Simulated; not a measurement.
This script for a calculation of the dielectric tensor and Born charges of SnO2, space group I4_1/amd with the program through its Python package holds a mistake.

Script `eps_sno2.py`:
```python
"""High-frequency dielectric tensor and Born charges of SnO2."""

import dft as az
import numpy as np

structure = (
    az.Lattice.of((-1.400048, 1.400048, 3.586575), (1.400048, -1.400048, 3.586575), (1.400048, 1.400048, -3.586575))
    .atom("Sn", (0.75, 0.25, 0.5))
    .atom("Sn", (0.0, 0.0, 0.0))
    .atom("O", (0.796523, 0.796523, 0.0))
    .atom("O", (0.953477, 0.453477, 0.5))
    .atom("O", (0.203477, 0.203477, 0.0))
    .atom("O", (0.546523, 0.046523, 0.5))
)

# an insulator: whole occupations
setup = structure.calculation()
setup = setup.functional("LDA")
setup = setup.basis(470)
setup = setup.kpoints(mesh=(10, 10, 10))
setup = setup.scf(max_iterations=90)
setup = setup.occupations("fixed")
setup = setup.dielectric()
res = setup.run()
response = res.dielectric
eps = np.asarray(response.eps_inf)

print("eps_inf")
print(np.round(eps, 3) + 0.0)
for site, z in zip(res.lattice.sites, response.zstar_e):
    print(f"{site.symbol:2s} Z* trace/3 = {np.trace(z) / 3:+.3f} e")
print(f"charge neutrality missed by {response.zstar_sum_residual_pre_e:.4f} e before the sum rule")
```

```console
$ python eps_sno2.py
eps_inf
[[3.73  0.    0.   ]
 [0.    3.73  0.   ]
 [0.    0.    5.036]]
Sn Z* trace/3 = +3.533 e
Sn Z* trace/3 = +3.533 e
O  Z* trace/3 = -1.766 e
O  Z* trace/3 = -1.766 e
O  Z* trace/3 = -1.766 e
O  Z* trace/3 = -1.766 e
charge neutrality missed by 0.0001 e before the sum rule
```

No error stopped it. What is wrong with the input all the same?

The fault: the cell is far too small. The correction:

```diff
--- before
+++ after
@@ -6,3 +6,3 @@
 structure = (
-    az.Lattice.of((-1.400048, 1.400048, 3.586575), (1.400048, -1.400048, 3.586575), (1.400048, 1.400048, -3.586575))
+    az.Lattice.of((-2.000069, 2.000069, 5.123679), (2.000069, -2.000069, 5.123679), (2.000069, 2.000069, -5.123679))
     .atom("Sn", (0.75, 0.25, 0.5))
@@ -19,3 +19,3 @@
 setup = setup.basis(470)
-setup = setup.kpoints(mesh=(10, 10, 10))
+setup = setup.kpoints(mesh=(8, 8, 8))
 setup = setup.scf(max_iterations=90)
```

With that change:

```console
$ python eps_sno2.py
eps_inf
[[4.227 0.    0.   ]
 [0.    4.227 0.   ]
 [0.    0.    4.333]]
Sn Z* trace/3 = +4.171 e
Sn Z* trace/3 = +4.171 e
O  Z* trace/3 = -2.086 e
O  Z* trace/3 = -2.086 e
O  Z* trace/3 = -2.086 e
O  Z* trace/3 = -2.086 e
charge neutrality missed by 0.0053 e before the sum rule
```

Reading the output:
- Under fixed occupations the level called the Fermi level is the highest filled one on the SCF mesh; off the mesh a filled band can lie a little above it.
- Averages over directions belong to no single polarisation, least of all in layered crystals.
- Pressure is positive in compression.
- This cell is a computed structure, which may not be the phase found in nature.
- This is the electronic (clamped-ion) response; a semilocal gap that is too small tends to raise it. 
- Hardware and time: 7.7 min on 1 thread of Arm Neoverse V1, on a shared host, peak memory 2.1 GiB.
